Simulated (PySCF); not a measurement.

Aim: the ionisation energy of mendelevium from differences of total energies, at each level of theory, and how far each lands from the tabulated value where there is one.

The numbers are computed with PySCF 2.14.0 (unrestricted determinants in a Gaussian basis, no spin-orbit coupling in the energies), except any that are marked as measured or tabulated.

## (1) What is computed

* Element: mendelevium (Z = 101)
* Basis: an even-tempered Gaussian basis (18 s from 86 bohr⁻², ratio 2.2; 14 p from 110 bohr⁻², ratio 2.2; 5 d from 420 bohr⁻², ratio 2.4; 5 f from 630 bohr⁻², ratio 2.4; 4 g from 950 bohr⁻², ratio 2.4)
* Hamiltonian: the spin-free X2C one-electron Hamiltonian (Gaussian nucleus)
* State 1: Md⁹³⁺: [He] 2s2 2p4, high-spin 3P determinant
* Needed too, but not shown: Md⁹²⁺ [He] 2s2 2p5 (2P)
* Methods: UHF, LDA, PBE, PBE0, r2SCAN, revPBE, M06, MP2
* Core shells frozen in the correlated runs: all electrons: nothing (for Md⁹³⁺)

The outer shells:

Md93+ [He] 2s2 2p4
```
[He] core
2s [↑↓]
2p [↑↓][↑ ][↑ ]
```

One driver process ran all states and methods and kept the integrals in memory. Each run is shown as a PySCF script that sums up its settings (the driver passes frozen orbitals as a list and adds second-order terms of double hybrids); the logs are those of the runs themselves. The driver starts from symmetry-adapted Hartree-Fock orbitals, holds the occupation by maximum overlap and uses a logarithmic radial grid for functionals, so a plain start would take other cycles.

The integrals over 156 functions and the set-up took 1.2 s of CPU time.

## (2) Md⁹³⁺: the ladder of methods

Level: UHF.

input.py reads:

```python
from pyscf import gto, scf, dft, mp, cc
mol = gto.M(atom="Md 0 0 0", charge=93, spin=2, symmetry="D2h",
            basis=gto.etbs([(0, 18, 86, 2.2), (1, 14, 110, 2.2), (2, 5, 420, 2.4), (3, 5, 630, 2.4), (4, 4, 950, 2.4)]),
            nucmod="G")
mf = scf.UHF(mol).sfx2c1e()
mf.irrep_nelec = {'Ag': (2, 2), 'B1u': (1, 0), 'B2u': (1, 1), 'B3u': (1, 0)}
mf.kernel()
```

What it wrote:

```text
damping factor = 0
level_shift factor = 0
DIIS = <class 'pyscf.scf.diis.CDIIS'>
diis_start_cycle = 1
diis_space = 10
diis_damp = 0
SCF conv_tol = 1e-09
SCF conv_tol_grad = None
number electrons alpha = 5  beta = 3
cycle= 1 E= -20172.7537729008  delta_E= -0.00617  |g|= 0.0454  |ddm|= 0.00154
cycle= 2 E= -20172.7537741664  delta_E= -1.27e-06  |g|= 0.000695  |ddm|= 2.68e-05
cycle= 3 E= -20172.7537741667  delta_E= -3.02e-10  |g|= 1.12e-06  |ddm|= 4.61e-07
converged SCF energy = -20172.7537741667  <S^2> = 2.0000102  2S+1 = 3.0000068
```

CPU time 16 s on a shared host, the integrals not counted.

The occupied shells:

```tsv
shell	electrons	mean orbital energy (eV)	spread (eV)	rms radius (bohr)
1s α	1	-158236.8	0	0.0131
1s β	1	-158146.2	0	0.0131
2s α	1	-39253.1	0	0.0523
2s β	1	-39056.1	0	0.0523
2p α	3	-33857.6	61.676	0.0501
2p β	1	-33755.5	0	0.0501
```

⟨S²⟩ = 2.000, ⟨L²⟩ = 2.00.

Spin-orbit constants on these orbitals (cm⁻¹; bare nucleus, screened nucleus, mean field): 2p 29600000, 29010000, 28940000. To first order in LS coupling the lowest level has J = 2 and lies 1790 eV below the centre of the term.

Spin-orbit coupling is strong in this species (close to jj coupling), so the high-spin LS determinant is a model state, not a physical level.

Level: LDA.

input.py, as changed from the run before:

```diff
@@ -4,3 +4,3 @@
             nucmod="G")
-mf = scf.UHF(mol).sfx2c1e()
+mf = dft.UKS(mol, xc="LDA,VWN").sfx2c1e()
 mf.irrep_nelec = {'Ag': (2, 2), 'B1u': (1, 0), 'B2u': (1, 1), 'B3u': (1, 0)}
```

What it wrote:

```text
damping factor = 0
level_shift factor = 0
DIIS = <class 'pyscf.scf.diis.CDIIS'>
diis_start_cycle = 1
diis_space = 10
diis_damp = 0
SCF conv_tol = 1e-09
SCF conv_tol_grad = None
number electrons alpha = 5  beta = 3
XC functionals = LDA,VWN
    P. A. M. Dirac.,  Math. Proc. Cambridge Philos. Soc. 26, 376 (1930)
    F. Bloch.,  Z. Phys. 57, 545 (1929)
    S. H. Vosko, L. Wilk, and M. Nusair.,  Can. J. Phys. 58, 1200 (1980)
cycle= 1 E= -20158.9007590902  delta_E= -0.0243  |g|= 0.0881  |ddm|= 0.00475
cycle= 2 E= -20158.9007615011  delta_E= -2.41e-06  |g|= 0.00221  |ddm|= 5.46e-05
cycle= 3 E= -20158.9007615035  delta_E= -2.42e-09  |g|= 1.75e-05  |ddm|= 1.76e-06
cycle= 4 E= -20158.9007615036  delta_E= -3.64e-12  |g|= 4.8e-08  |ddm|= 1.74e-08
converged SCF energy = -20158.9007615036  <S^2> = 2.0000033  2S+1 = 3.0000022
```

CPU time 0.38 s on a shared host, the integrals not counted.

Level: PBE.

input.py, as changed from the run before:

```diff
@@ -4,3 +4,3 @@
             nucmod="G")
-mf = dft.UKS(mol, xc="LDA,VWN").sfx2c1e()
+mf = dft.UKS(mol, xc="PBE").sfx2c1e()
 mf.irrep_nelec = {'Ag': (2, 2), 'B1u': (1, 0), 'B2u': (1, 1), 'B3u': (1, 0)}
```

What it wrote:

```text
damping factor = 0
level_shift factor = 0
DIIS = <class 'pyscf.scf.diis.CDIIS'>
diis_start_cycle = 1
diis_space = 10
diis_damp = 0
SCF conv_tol = 1e-09
SCF conv_tol_grad = None
number electrons alpha = 5  beta = 3
XC functionals = PBE
    J. P. Perdew, K. Burke, and M. Ernzerhof.,  Phys. Rev. Lett. 77, 3865 (1996)
    J. P. Perdew, K. Burke, and M. Ernzerhof.,  Phys. Rev. Lett. 78, 1396 (1997)
    J. P. Perdew, K. Burke, and M. Ernzerhof.,  Phys. Rev. Lett. 77, 3865 (1996)
    J. P. Perdew, K. Burke, and M. Ernzerhof.,  Phys. Rev. Lett. 78, 1396 (1997)
cycle= 1 E= -20177.9405856899  delta_E= -0.032  |g|= 0.0612  |ddm|= 0.00405
cycle= 2 E= -20177.9405861445  delta_E= -4.55e-07  |g|= 0.000813  |ddm|= 1.79e-05
cycle= 3 E= -20177.9405861446  delta_E= -1.38e-10  |g|= 9.89e-06  |ddm|= 3.88e-07
converged SCF energy = -20177.9405861446  <S^2> = 2.0000045  2S+1 = 3.000003
```

It used 0.39 s of CPU time after the integrals (shared host).

Level: PBE0.

input.py, as changed from the run before:

```diff
@@ -4,3 +4,3 @@
             nucmod="G")
-mf = dft.UKS(mol, xc="PBE").sfx2c1e()
+mf = dft.UKS(mol, xc="PBE0").sfx2c1e()
 mf.irrep_nelec = {'Ag': (2, 2), 'B1u': (1, 0), 'B2u': (1, 1), 'B3u': (1, 0)}
```

What it wrote:

```text
damping factor = 0
level_shift factor = 0
DIIS = <class 'pyscf.scf.diis.CDIIS'>
diis_start_cycle = 1
diis_space = 10
diis_damp = 0
SCF conv_tol = 1e-09
SCF conv_tol_grad = None
number electrons alpha = 5  beta = 3
XC functionals = PBE0
    C. Adamo and V. Barone.,  J. Chem. Phys. 110, 6158 (1999)
    M. Ernzerhof and G. E. Scuseria.,  J. Chem. Phys. 110, 5029 (1999)
cycle= 1 E= -20176.7084854073  delta_E= -0.02  |g|= 0.0421  |ddm|= 0.00312
cycle= 2 E= -20176.7084857577  delta_E= -3.5e-07  |g|= 0.000466  |ddm|= 1.53e-05
cycle= 3 E= -20176.7084857578  delta_E= -5.82e-11  |g|= 6.84e-06  |ddm|= 2.38e-07
converged SCF energy = -20176.7084857578  <S^2> = 2.0000056  2S+1 = 3.0000038
```

CPU time 2.1 s on a shared host, the integrals not counted.

Level: r2SCAN.

input.py, as changed from the run before:

```diff
@@ -4,3 +4,3 @@
             nucmod="G")
-mf = dft.UKS(mol, xc="PBE0").sfx2c1e()
+mf = dft.UKS(mol, xc="R2SCAN").sfx2c1e()
 mf.irrep_nelec = {'Ag': (2, 2), 'B1u': (1, 0), 'B2u': (1, 1), 'B3u': (1, 0)}
```

What it wrote:

```text
damping factor = 0
level_shift factor = 0
DIIS = <class 'pyscf.scf.diis.CDIIS'>
diis_start_cycle = 1
diis_space = 10
diis_damp = 0
SCF conv_tol = 1e-09
SCF conv_tol_grad = None
number electrons alpha = 5  beta = 3
XC functionals = R2SCAN
    J. W. Furness, A. D. Kaplan, J. Ning, J. P. Perdew, and J. Sun.,  J. Phys. Chem. Lett. 11, 8208-8215 (2020)
    J. W. Furness, A. D. Kaplan, J. Ning, J. P. Perdew, and J. Sun.,  J. Phys. Chem. Lett. 11, 9248-9248 (2020)
    J. W. Furness, A. D. Kaplan, J. Ning, J. P. Perdew, and J. Sun.,  J. Phys. Chem. Lett. 11, 8208-8215 (2020)
    J. W. Furness, A. D. Kaplan, J. Ning, J. P. Perdew, and J. Sun.,  J. Phys. Chem. Lett. 11, 9248-9248 (2020)
cycle= 1 E= -20176.6241105529  delta_E= -0.0184  |g|= 0.0487  |ddm|= 0.00297
cycle= 2 E= -20176.6241109808  delta_E= -4.28e-07  |g|= 0.000609  |ddm|= 2.08e-05
cycle= 3 E= -20176.6241109809  delta_E= -1.35e-10  |g|= 1.2e-05  |ddm|= 3.68e-07
converged SCF energy = -20176.6241109809  <S^2> = 2.0000077  2S+1 = 3.0000051
```

It used 0.7 s of CPU time after the integrals (shared host).

Level: revPBE.

input.py, as changed from the run before:

```diff
@@ -4,3 +4,3 @@
             nucmod="G")
-mf = dft.UKS(mol, xc="R2SCAN").sfx2c1e()
+mf = dft.UKS(mol, xc="PBE_R,PBE").sfx2c1e()
 mf.irrep_nelec = {'Ag': (2, 2), 'B1u': (1, 0), 'B2u': (1, 1), 'B3u': (1, 0)}
```

What it wrote:

```text
damping factor = 0
level_shift factor = 0
DIIS = <class 'pyscf.scf.diis.CDIIS'>
diis_start_cycle = 1
diis_space = 10
diis_damp = 0
SCF conv_tol = 1e-09
SCF conv_tol_grad = None
number electrons alpha = 5  beta = 3
XC functionals = PBE_R,PBE
    Y. Zhang and W. Yang.,  Phys. Rev. Lett. 80, 890 (1998)
    J. P. Perdew, K. Burke, and M. Ernzerhof.,  Phys. Rev. Lett. 77, 3865 (1996)
    J. P. Perdew, K. Burke, and M. Ernzerhof.,  Phys. Rev. Lett. 78, 1396 (1997)
cycle= 1 E= -20179.5476862049  delta_E= -0.0348  |g|= 0.0716  |ddm|= 0.00367
cycle= 2 E= -20179.5476868548  delta_E= -6.5e-07  |g|= 0.00102  |ddm|= 2.07e-05
cycle= 3 E= -20179.5476868551  delta_E= -2.8e-10  |g|= 1.2e-05  |ddm|= 5.12e-07
converged SCF energy = -20179.5476868551  <S^2> = 2.0000047  2S+1 = 3.0000032
```

It used 0.37 s of CPU time after the integrals (shared host).

Level: M06.

input.py, as changed from the run before:

```diff
@@ -4,3 +4,3 @@
             nucmod="G")
-mf = dft.UKS(mol, xc="PBE_R,PBE").sfx2c1e()
+mf = dft.UKS(mol, xc="M06").sfx2c1e()
 mf.irrep_nelec = {'Ag': (2, 2), 'B1u': (1, 0), 'B2u': (1, 1), 'B3u': (1, 0)}
```

What it wrote:

```text
damping factor = 0
level_shift factor = 0
DIIS = <class 'pyscf.scf.diis.CDIIS'>
diis_start_cycle = 1
diis_space = 10
diis_damp = 0
SCF conv_tol = 1e-09
SCF conv_tol_grad = None
number electrons alpha = 5  beta = 3
XC functionals = M06
    Y. Zhao and D. G. Truhlar.,  Theor. Chem. Acc. 120, 215 (2008)
    Y. Zhao and D. G. Truhlar.,  Theor. Chem. Acc. 120, 215 (2008)
cycle= 1 E= -20177.4243443965  delta_E= -0.0192  |g|= 0.225  |ddm|= 0.00289
cycle= 2 E= -20177.4243448093  delta_E= -4.13e-07  |g|= 0.00186  |ddm|= 2.29e-05
cycle= 3 E= -20177.4243448093  delta_E= -4.73e-11  |g|= 1.14e-05  |ddm|= 2.13e-07
converged SCF energy = -20177.4243448093  <S^2> = 2.0000061  2S+1 = 3.0000041
```

CPU time 2.4 s on a shared host, the integrals not counted.

Level: MP2 (all electrons).

input.py, as changed from the run before:

```diff
@@ -4,4 +4,5 @@
             nucmod="G")
-mf = dft.UKS(mol, xc="M06").sfx2c1e()
+mf = scf.UHF(mol).sfx2c1e()
 mf.irrep_nelec = {'Ag': (2, 2), 'B1u': (1, 0), 'B2u': (1, 1), 'B3u': (1, 0)}
 mf.kernel()
+mp.UMP2(mf, frozen=[[145, 146, 147, 148, 149, 150, 151, 152, 153, 154, 155], [145, 146, 147, 148, 149, 150, 151, 152, 153, 154, 155]]).kernel()
```

This step left no log, only its results.

CPU time 2.1 s on a shared host, the integrals not counted.

With 8 electrons correlated, the MP2 correlation energy is -0.40988 hartree (-0.07582 same spin, -0.33406 opposite spin); the SCS form gives -0.42615. Largest pairs of shells: 2s-2p -0.1153, 2p-2p -0.1046, 1s-1s -0.0930, 1s-2p -0.0412, 1s-2s -0.0357.

At this charge the one-electron X2C treatment keeps the bare 1/r₁₂, with no two-electron picture change or Breit term, which inflates the 1s pair energies well beyond their four-component values.

Radial density 4πr²ρ of Md⁹³⁺ at UHF, without picture-change correction:

```tsv
r (bohr)	density	spin density
0.000286	17.0	0.000
0.000480	29.6	0.002
0.000808	49.6	0.009
0.00136	78.8	0.037
0.00229	116	0.154
0.00384	150	0.636
0.00647	157	2.495
0.0109	123	8.654
0.0183	93.4	23.365
0.0308	120	39.802
0.0518	96.9	30.233
0.0871	17.9	5.743
0.146	0.286	0.102
0.246	9.92e-05	0.000
```

## (3) The energy differences

Ionisation energy: Md⁹²⁺ [He] 2s2 2p5 (2P) → Md⁹³⁺ [He] 2s2 2p4 (3P).

```tsv
method	value (eV)	less the reference (eV)
UHF	33260.8	+1760.8
LDA	33249.8	+1749.8
PBE	33259.0	+1759.0
PBE0	33260.0	+1760.0
r2SCAN	33268.4	+1768.4
revPBE	33258.2	+1758.2
M06	33265.6	+1765.6
MP2 (all electrons)	33263.0	+1763.0
SCS-MP2 (all electrons)	33262.9	+1762.9
```

Reference: 31500 ± 400 eV (theoretical estimate listed by NIST; NIST Atomic Spectra Database, ionization energies). Spin-orbit coupling is strong in these open shells (close to jj coupling). The scalar numbers leave it out, so it can dominate the gap to the real levels. For this ion Breit and QED terms and the two-electron picture change, all absent here, are large against electron correlation.

The differences also use runs on Md⁹²⁺ [He] 2s2 2p5 (2P), which are not shown here.

## (4) Results

| quantity | value |
| --- | --- |
| ionisation energy, Md⁹²⁺ | UHF 33260.8, MP2 (all electrons) 33263.0 eV; reference 31500 ± 400 |

**Reading.** The methods span 18.614 eV, from LDA (33249.8) to r2SCAN (33268.4). The reference is uncertain or not like for like (spin-orbit coupling or other relativistic terms), so no ranking of close methods is drawn. The basis is finite, and no extrapolation was made.
